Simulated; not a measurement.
# TiAg: energies, forces and stress near the listed structure, part 2 of 2

Aim: see how energy, forces, stress and gap of TiAg answer to moves of single atoms, further strains and shifts, distortions that keep the symmetry. Nothing is relaxed unless a step says so.

DFT PBE, scalar-relativistic, plane waves, PAW. Earlier steps stand in the parts before.

## (4) Changed: hubbard.sites [{species: Ag, l: d, u_eff: 6.0}], hubbard.double_counting fll, lower_state_search standard

Input file input.yaml:

```yaml
crystal:
  lattice:
    - [2.8812786074, 0.0, 0.0]
    - [0.0, 2.8812786074, 0.0]
    - [0.0, 0.0, 7.5816309795]
  atoms:
    - { symbol: Ti, position: [0.0, 0.5, 0.8762569756] }
    - { symbol: Ti, position: [0.5, 0.0, 0.1237430244] }
    - { symbol: Ag, position: [0.0, 0.5, 0.4161188498] }
    - { symbol: Ag, position: [0.5, 0.0, 0.5838811502] }
basis:
  ecutwfc: 420
kpoints:
  mp_grid: { grid: [14, 14, 6] }
hamiltonian:
  xc: pbe
  hubbard: { sites: [{ species: Ag, l: d, u_eff: 6.0 }], double_counting: fll }
scf:
  occupations: { method: gaussian, width: 0.1 }
  lower_state_search: standard
output:
  forces: true
  eigenvalues: true
  stress: true
```

On the command line:

```sh
> dft run input.yaml --threads 1 --pin off --max-ram 1331MiB --backend cpu --events-out ev --progress --plain --runs-dir out
```

The log of the run:

```text
Warning: RAYON_NUM_THREADS=1 ignored (pool sized by the plan → 1); use --threads N
Ti: projections on atomic orbitals take those of the free atom [Ne] 3s2 3p6 3d2 4s2, of charge +0.00 (hamiltonian.pseudopotentials.projection_atoms); the dataset's partial waves leave at most 4.1e-7 of an orbital's norm unspanned inside its sphere
Ag: projections on atomic orbitals take those of the free atom [Ar 3d10] 4s2 4p6 4d10 5s1, of charge +0.00 (hamiltonian.pseudopotentials.projection_atoms); the dataset's partial waves leave at most 1.2e-5 of an orbital's norm unspanned inside its sphere
Engine: dft, x86_64-unknown-linux-gnu
Pseudopotentials: kind: paw
Pseudopotential: Ti, paw, valence charge 12, recommended cutoff 420 eV (normal), Ti.paw
Pseudopotential: Ag, paw, valence charge 19, recommended cutoff 420 eV (normal), Ag.paw
Functional definition: PBE
  parameter kappa = 0.804
  parameter beta = 0.06672455060314922
  exchange = pbe_x(kappa = kappa, mu = beta*pi^2/3)
  correlation = pbe_c(beta = beta)
Crystal: 4 atoms, lattice volume = 62.941 Å³
Basis set: ecut = 420 eV, 1229 PW (Γ), exchange–correlation on 40×40×108 points (8 copies of the dense FFT grid, shifted against one another)
Bands: 38, of which v1, the nominal top of the filled ones, is band 31 counted from 1 (30 counted from 0)
Symmetry: 16 space group operations
Space group: P4/nmm (ITA 129), of the structure as read, at distance tolerance 4.0e-5 Å
k-points: 144 of 1176
Non-local potential: Ti, projectors of the file, l = 0: 3, l = 1: 2, l = 2: 3, l = 3: 1
Non-local potential: Ag, projectors of the file, l = 0: 3, l = 1: 2, l = 2: 2, l = 3: 1
PAW form: soft (Blöchl's): semilocal exchange-correlation on the pseudo side does not see the compensation charge
PAW one-centre angular grid: Ti, 590 points (default); XC on 64 Gauss nodes
PAW one-centre angular grid: Ag, 590 points (default); XC on 64 Gauss nodes
Initial density: superposition of atomic densities (chi_scale 0.1, normalization cell, long waves of neutral atoms under a Hubbard term (reshape's long-wave potential 0.34 eV rms, cloud 3.05 Å wide))
Initial wavefunctions: pseudopotential atomic-orbital guess
Functional: x = pbe(κ = 0.804, μ = 0.2195149727645171), c = pbe(β = 0.06672455060314922)
SCF iter   1: F=—  HF=-20190.142322 eV  |F-HF|=—  |Δ(HF+E_count)|=         —  Δρ=3.02e-1  dr2=2.78e2  ethr=3.10e-3  ⟨swp⟩=4.5  Hψ=17059  notcnv=0
preconditioner: auto → Kerker (q_TF=auto, 2.721 Å⁻¹)  [metal: Δε(μ)=0.007 eV  Ē_g=3.873 eV  σ=0.100 eV  W_gap=0.04  n_scr=18 (ndim 8)  ℏωp=25.6 eV  f_vac=0.000  D(μ)=7.14/eV (n_scr^D=94)]
SCF iter   2: F=—  HF=-20180.846731 eV  |F-HF|=—  |Δ(HF+E_count)|=    9.30e0  Δρ=1.36e-1  dr2=1.20e1  ethr=3.10e-3  ⟨swp⟩=3.7  Hψ=14294  notcnv=0  defer=196
SCF iter   3: F=—  HF=-20178.788029 eV  |F-HF|=—  |Δ(HF+E_count)|=    2.06e0  Δρ=5.51e-2  dr2=6.13e0  ethr=3.10e-3  ⟨swp⟩=2.4  Hψ=11646  notcnv=0  defer=282
SCF iter   4: F=—  HF=-20178.144512 eV  |F-HF|=—  |Δ(HF+E_count)|=   6.44e-1  Δρ=2.28e-2  dr2=3.03e0  ethr=3.10e-3  ⟨swp⟩=2.1  Hψ=9494  notcnv=0  defer=259
SCF iter   5: F=—  HF=-20177.808662 eV  |F-HF|=—  |Δ(HF+E_count)|=   3.36e-1  Δρ=1.89e-2  dr2=1.34e0  ethr=3.10e-3  ⟨swp⟩=2.0  Hψ=6632  notcnv=0  defer=257
SCF iter   6: F=—  HF=-20177.699047 eV  |F-HF|=—  |Δ(HF+E_count)|=   1.10e-1  Δρ=1.33e-2  dr2=4.17e-1  ethr=2.16e-3  ⟨swp⟩=1.4  Hψ=6697  notcnv=0  defer=249
SCF iter   7: F=—  HF=-20177.655647 eV  |F-HF|=—  |Δ(HF+E_count)|=   4.34e-2  Δρ=5.81e-3  dr2=8.52e-2  ethr=6.73e-4  ⟨swp⟩=2.0  Hψ=5898  notcnv=0  defer=251
SCF iter   8: F=—  HF=-20177.643924 eV  |F-HF|=—  |Δ(HF+E_count)|=   1.17e-2  Δρ=7.86e-4  dr2=3.87e-4  ethr=1.37e-4  ⟨swp⟩=1.7  Hψ=6994  notcnv=0  defer=250
SCF iter   9: F=—  HF=-20177.643887 eV  |F-HF|=—  |Δ(HF+E_count)|=   3.74e-5  Δρ=2.42e-4  dr2=1.09e-4  ethr=6.25e-7  ⟨swp⟩=2.1  Hψ=7836  notcnv=0  defer=248
SCF iter  10: F=—  HF=-20177.643866 eV  |F-HF|=—  |Δ(HF+E_count)|=   2.13e-5  Δρ=4.60e-5  dr2=1.28e-6  ethr=1.76e-7  ⟨swp⟩=2.0  Hψ=6220  notcnv=0  defer=248
SCF iter  11: F=—  HF=-20177.643865 eV  |F-HF|=—  |Δ(HF+E_count)|=   5.31e-7  Δρ=9.84e-6  dr2=3.55e-8  ethr=1.61e-10  ⟨swp⟩=8.2  Hψ=28734  notcnv=0
SCF iter  12: F=-20177.643865 eV  HF=-20177.643865 eV  |F-HF|=1.93e-9  |Δ(HF+E_count)|=  9.35e-10  Δρ=2.96e-6  dr2=4.08e-9  ethr=5.73e-11  ⟨swp⟩=2.0  Hψ=15705  notcnv=0
SCF 1 converged in 12 iterations: F = -20177.643865 eV  dr2 = 4.08e-9
SCF converged after 12 iterations
Free energy (F): -20177.643865 eV
Harris-Foulkes:  -20177.643865 eV  (|F-HF|=1.93e-9)
Internal energy: -20177.638396 eV  (E = F + TS)
E sigma→0 (E₀):  -20177.641131 eV
Entropy (-TS):   -0.005469 eV (-1.367 meV/atom)
Fermi energy:    17.260276 eV
--- Per-component energies (eV) ---
  E_band       = -765.614453
  E_kinetic    = 1615.146599
  E_local      = -7667.720674  (includes V_loc(G=0)·N_el)
  E_nonlocal   = 177.038792
  E_hartree    = 3528.555855
  E_xc         = -570.307302
  E_vxc        = -721.447181  (∫ρ·V_xc dr)
  E_hubbard    = 0.719774  (on-site DFT+U / exact-exchange correction)
  E_vhub       = -57.831122  (the Hubbard potential's part of the band-sum identity)
  E_paw        = -9901.356701  (= ΣΔE_a)
  E_vpaw       = -1167.911744  (= ΣTr[D̂ρ^β])
  E_aug_tail   = 0.000872  (compensation charges beyond the density's cutoff)
  E_ewald      = -7359.715612
  E_smearing   = -0.005469  (= −TS)
  E_closure    = -0.000000  (closes the sum)
  Σ components = -20177.643865   (vs F -20177.643865, Δ=0.00e0)
--- Forces (eV/Å), atoms counted from 1 ---
  atom   1  Ti     0.00000000     0.00000000     0.19890970
  atom   2  Ti    -0.00000000     0.00000000    -0.19890970
  atom   3  Ag     0.00000000     0.00000000    -6.34732546
  atom   4  Ag    -0.00000000     0.00000000     6.34732546
  max |Σ_I F_I| component: 0.00e0 eV/Å
--- Stress (GPa, compression-positive) ---
       33.840585      -0.000000       0.000000
       -0.000000      33.840585       0.000000
        0.000000       0.000000      25.884993
  P = ⅓ Tr σ = 31.1887 GPa (311.887 kbar)
--- Band table (eV; the first three rows and the last of 144) ---
  k-point 0: bands = ["-74.8966", "-74.7507", "-39.6005", "-39.4611", "-38.5154", "-38.5154", "-38.4614", "-38.1991", "-38.1373", "-38.1373", "-15.9993", "-15.6927", "-15.6927", "-15.5772", "-15.4949", "-15.4949", "6.5051", "7.3824", "8.7034", "9.0300", "9.1120", "9.1120", "9.9879", "10.3603", "10.9329", "10.9329", "11.9191", "13.0827", "13.7805", "15.7141", "16.1466", "17.4453", "18.4698", "18.4698", "19.3310", "19.7483", "20.2582", "20.2582"]
  k-point 1: bands = ["-74.8966", "-74.7508", "-39.6004", "-39.4615", "-38.5154", "-38.5154", "-38.4614", "-38.1992", "-38.1373", "-38.1373", "-15.9990", "-15.6927", "-15.6927", "-15.5774", "-15.4949", "-15.4949", "6.5052", "7.3820", "8.7187", "9.0300", "9.1121", "9.1121", "9.9875", "10.4190", "10.9324", "10.9324", "11.9191", "12.5348", "14.3312", "15.7179", "16.2200", "17.4411", "18.4854", "18.4854", "19.3488", "19.7488", "20.2279", "20.2279"]
  k-point 2: bands = ["-74.8966", "-74.7508", "-39.6002", "-39.4622", "-38.5154", "-38.5154", "-38.4614", "-38.1993", "-38.1373", "-38.1373", "-15.9986", "-15.6928", "-15.6928", "-15.5779", "-15.4949", "-15.4949", "6.5053", "7.3813", "8.7491", "9.0300", "9.1123", "9.1123", "9.9866", "10.5830", "10.9316", "10.9316", "11.8871", "11.9191", "14.8979", "15.7256", "16.4668", "17.4326", "18.5180", "18.5180", "19.4172", "19.7497", "20.1665", "20.1665"]
  k-point 143: bands = ["-74.8212", "-74.8212", "-39.4405", "-39.4405", "-38.6739", "-38.6739", "-38.3200", "-38.3200", "-38.1603", "-38.1603", "-16.0928", "-16.0928", "-15.7725", "-15.7725", "-15.7042", "-15.7042", "7.5173", "7.5173", "7.7761", "7.7761", "10.0514", "10.0514", "10.6040", "10.6040", "11.2424", "11.2424", "15.2314", "15.2314", "16.2533", "16.2533", "17.3613", "17.3613", "19.7526", "19.7526", "21.0022", "21.0022", "21.6141", "21.6141"]
Occupation matrices written to <dir>
```

Wall time 67 s (1 thread of an x86-64 CPU, shared host); peak memory 0.76 GiB.

| run | ending | energy change | pressure (GPa) | gap (eV) | force (eV/Å) | cycles | time |
| --- | --- | --- | --- | --- | --- | --- | --- |
| step 3 | converged | 0 | 29.3 | 0.00 | 6.55 | 7 | 26 s |
| variant | converged | +225.0 meV/atom (U changed: no physical gain or loss) | 31.2 | 0.00 | 6.35 | 12 | 67 s |

Changing the Hubbard U and search for lower states moves the energy by +225.0 meV/atom, and the pressure goes from 29.3 to 31.2 GPa and the largest force goes from 6.55 to 6.35 eV/Å. The U term adds an energy of its own, so the shift says nothing about which run is better. Cost: 12 SCF cycles against 7, 67 s against 26 s.

## (5) One atom moved

What differs from the listed cell: atom 2 (Ti) moved by 0.04 Å.

Input file input.yaml:

```yaml
crystal:
  lattice:
    - [2.90381219, 0.0, 0.0]
    - [0.0, 2.90381219, 0.0]
    - [0.0, 0.0, 8.13270293]
  atoms:
    - { symbol: Ti, position: [0.0, 0.5, 0.883488] }
    - { symbol: Ti, position: [0.5130449208, 0.0048970109, 0.1140909107] }
    - { symbol: Ag, position: [0.0, 0.5, 0.3732514] }
    - { symbol: Ag, position: [0.5, 0.0, 0.6267486] }
basis:
  ecutwfc: 420
kpoints:
  mp_grid: { grid: [12, 12, 6] }
hamiltonian:
  xc: pbe
scf:
  occupations: { method: gaussian, width: 0.1 }
output:
  forces: true
  stress: true
  eigenvalues: true
```

On the command line:

```sh
> dft run input.yaml --threads 1 --pin off --max-ram 1331MiB --backend cpu --events-out ev --progress --plain --runs-dir out
```

The log of the run:

```text
Warning: RAYON_NUM_THREADS=1 ignored (pool sized by the plan → 1); use --threads N
[... 9 set-up lines as earlier in the session ...]
Crystal: 4 atoms, lattice volume = 68.576 Å³
Basis set: ecut = 420 eV, 1351 PW (Γ), exchange–correlation on 40×40×120 points (8 copies of the dense FFT grid, shifted against one another)
Bands: 38, of which v1, the nominal top of the filled ones, is band 31 counted from 1 (30 counted from 0)
Symmetry: 1 space group operations
Space group: P1 (ITA 1), of the structure as read, at distance tolerance 4.1e-5 Å
k-points: 436 of 864 (time reversal used)
[... 8 set-up lines as earlier in the session ...]
SCF iter   1: F=—  HF=-20180.718009 eV  |F-HF|=—  |Δ(HF+E_count)|=         —  Δρ=5.50e-3  dr2=9.08e-3  ethr=1.77e-3  ⟨swp⟩=3.8  Hψ=48607  notcnv=0
preconditioner: auto → Kerker (q_TF=auto, 2.683 Å⁻¹)  [metal: Δε(μ)=0.035 eV  Ē_g=5.510 eV  σ=0.100 eV  W_gap=0.20  n_scr=26 (ndim 8)  ℏωp=24.6 eV  f_vac=0.000  D(μ)=1.44/eV (n_scr^D=4)]
SCF iter   2: F=—  HF=-20180.720062 eV  |F-HF|=—  |Δ(HF+E_count)|=   2.05e-3  Δρ=3.31e-3  dr2=3.81e-3  ethr=1.46e-5  ⟨swp⟩=1.9  Hψ=20947  notcnv=0
SCF iter   3: F=—  HF=-20180.720735 eV  |F-HF|=—  |Δ(HF+E_count)|=   6.72e-4  Δρ=4.12e-4  dr2=1.43e-4  ethr=6.15e-6  ⟨swp⟩=2.1  Hψ=19847  notcnv=0
SCF iter   4: F=—  HF=-20180.720738 eV  |F-HF|=—  |Δ(HF+E_count)|=   3.46e-6  Δρ=1.25e-4  dr2=1.44e-5  ethr=2.30e-7  ⟨swp⟩=2.2  Hψ=20495  notcnv=0
SCF iter   5: F=—  HF=-20180.720704 eV  |F-HF|=—  |Δ(HF+E_count)|=   3.37e-5  Δρ=3.31e-5  dr2=2.29e-6  ethr=2.33e-8  ⟨swp⟩=2.6  Hψ=25380  notcnv=0
SCF iter   6: F=—  HF=-20180.720704 eV  |F-HF|=—  |Δ(HF+E_count)|=   8.61e-8  Δρ=1.26e-5  dr2=1.71e-7  ethr=3.69e-9  ⟨swp⟩=2.4  Hψ=21840  notcnv=0
SCF iter   7: F=-20180.720704 eV  HF=-20180.720704 eV  |F-HF|=3.10e-8  |Δ(HF+E_count)|=   2.71e-8  Δρ=4.45e-6  dr2=3.63e-8  ethr=1.61e-10  ⟨swp⟩=6.8  Hψ=53358  notcnv=0
SCF 1 converged in 7 iterations: F = -20180.720704 eV  dr2 = 3.63e-8
SCF converged after 7 iterations
Free energy (F): -20180.720704 eV
Harris-Foulkes:  -20180.720704 eV  (|F-HF|=3.10e-8)
Internal energy: -20180.713573 eV  (E = F + TS)
E sigma→0 (E₀):  -20180.717139 eV
Entropy (-TS):   -0.007132 eV (-1.783 meV/atom)
Fermi energy:    15.508918 eV
--- Per-component energies (eV) ---
  E_band       = -814.843588
  E_kinetic    = 1599.163322
  E_local      = -6743.940654  (includes V_loc(G=0)·N_el)
  E_nonlocal   = 173.487558
  E_hartree    = 3016.677608
  E_xc         = -565.981731
  E_vxc        = -715.461316  (∫ρ·V_xc dr)
  E_paw        = -9896.981243  (= ΣΔE_a)
  E_vpaw       = -1161.459610  (= ΣTr[D̂ρ^β])
  E_aug_tail   = 0.000876  (compensation charges beyond the density's cutoff)
  E_ewald      = -7763.139309
  E_smearing   = -0.007132  (= −TS)
  E_closure    = 0.000000  (closes the sum)
  Σ components = -20180.720704   (vs F -20180.720704, Δ=0.00e0)
--- Forces (eV/Å), atoms counted from 1 ---
  atom   1  Ti     0.13740663     0.05163927    -0.04806345
  atom   2  Ti    -0.19185628    -0.07213281     0.09969598
  atom   3  Ag     0.05353636     0.02014410    -0.13660332
  atom   4  Ag     0.00091086     0.00034846     0.08498169
  max |Σ_I F_I| component: 1.09e-5 eV/Å
--- Stress (GPa, compression-positive) ---
        2.259743       0.004265      -0.324348
        0.004265       2.255279      -0.121492
       -0.324348      -0.121492       2.320244
  P = ⅓ Tr σ = 2.2784 GPa (22.784 kbar)
--- Band table (eV; the first three rows and the last of 436) ---
  k-point 0: bands = ["-76.7662", "-76.7426", "-41.3937", "-41.2606", "-40.2638", "-40.1929", "-40.1923", "-40.1891", "-40.1564", "-40.1560", "-17.7805", "-17.4971", "-17.4965", "-17.3804", "-17.3037", "-17.3018", "8.1867", "9.2370", "9.3480", "10.0558", "10.3197", "10.8586", "10.8588", "11.1154", "11.6690", "11.8034", "11.8035", "12.0035", "12.0320", "14.0033", "14.4832", "15.7196", "16.6906", "16.7004", "17.1141", "17.9055", "18.2145", "18.4150"]
  k-point 1: bands = ["-76.7662", "-76.7426", "-41.3937", "-41.2607", "-40.2638", "-40.1929", "-40.1923", "-40.1892", "-40.1564", "-40.1559", "-17.7804", "-17.4971", "-17.4965", "-17.3804", "-17.3037", "-17.3018", "8.2386", "9.2322", "9.3491", "10.0540", "10.2013", "10.8589", "10.8591", "10.9052", "11.6691", "11.8027", "11.8028", "12.0319", "12.3885", "14.0067", "14.5221", "15.7163", "16.7009", "16.7107", "16.9658", "17.9058", "18.0758", "18.3971"]
  k-point 2: bands = ["-76.7662", "-76.7426", "-41.3936", "-41.2607", "-40.2637", "-40.1929", "-40.1923", "-40.1892", "-40.1564", "-40.1559", "-17.7804", "-17.4971", "-17.4965", "-17.3805", "-17.3037", "-17.3018", "8.3653", "9.2088", "9.3512", "9.9240", "10.0504", "10.7455", "10.8594", "10.8596", "11.6692", "11.8012", "11.8014", "12.0317", "12.9489", "14.0137", "14.6557", "15.7097", "16.5265", "16.7232", "16.7332", "17.8977", "17.9063", "18.3608"]
  k-point 435: bands = ["-76.7545", "-76.7332", "-41.2458", "-41.2414", "-40.2711", "-40.2710", "-40.2244", "-40.2238", "-40.2236", "-40.2028", "-17.8703", "-17.8698", "-17.5638", "-17.5607", "-17.5004", "-17.4949", "9.3447", "9.3657", "9.5488", "9.5489", "10.9780", "10.9783", "11.3024", "11.3255", "12.4689", "12.4898", "13.8064", "13.8085", "14.5750", "14.5758", "15.9189", "15.9200", "18.0133", "18.0228", "19.1375", "19.1408", "19.4597", "19.4621"]
```

Wall time 2.1 min (1 thread of an x86-64 CPU, shared host); peak memory 0.99 GiB.

## (6) All points side by side

This closing draws on all 2 parts.

```
step                                  case  energy (meV/atom)  pressure (GPa)  largest force (eV/Å)  gap on the mesh (eV)
   2  a distortion that keeps the symmetry               +0.0            -0.1                  2.62                  0.00
   3       a change within the space group             +393.0            29.3                  6.55                  0.00
   5                        one atom moved            -151.0*             2.3                  0.23                  0.00
```

Energies are counted from step 2, with the smearing taken to zero; a star marks another k mesh, which can shift energies by itself, so starred rows don't rank against the others. A gap of 0.00 means none on the mesh at this level.

Among the distorted cells of the listed formula and level the largest force, 6.55 eV/Å, comes in step 3, shared by 2 atoms. The distorted cells of the listed formula and level show no gap on the mesh.
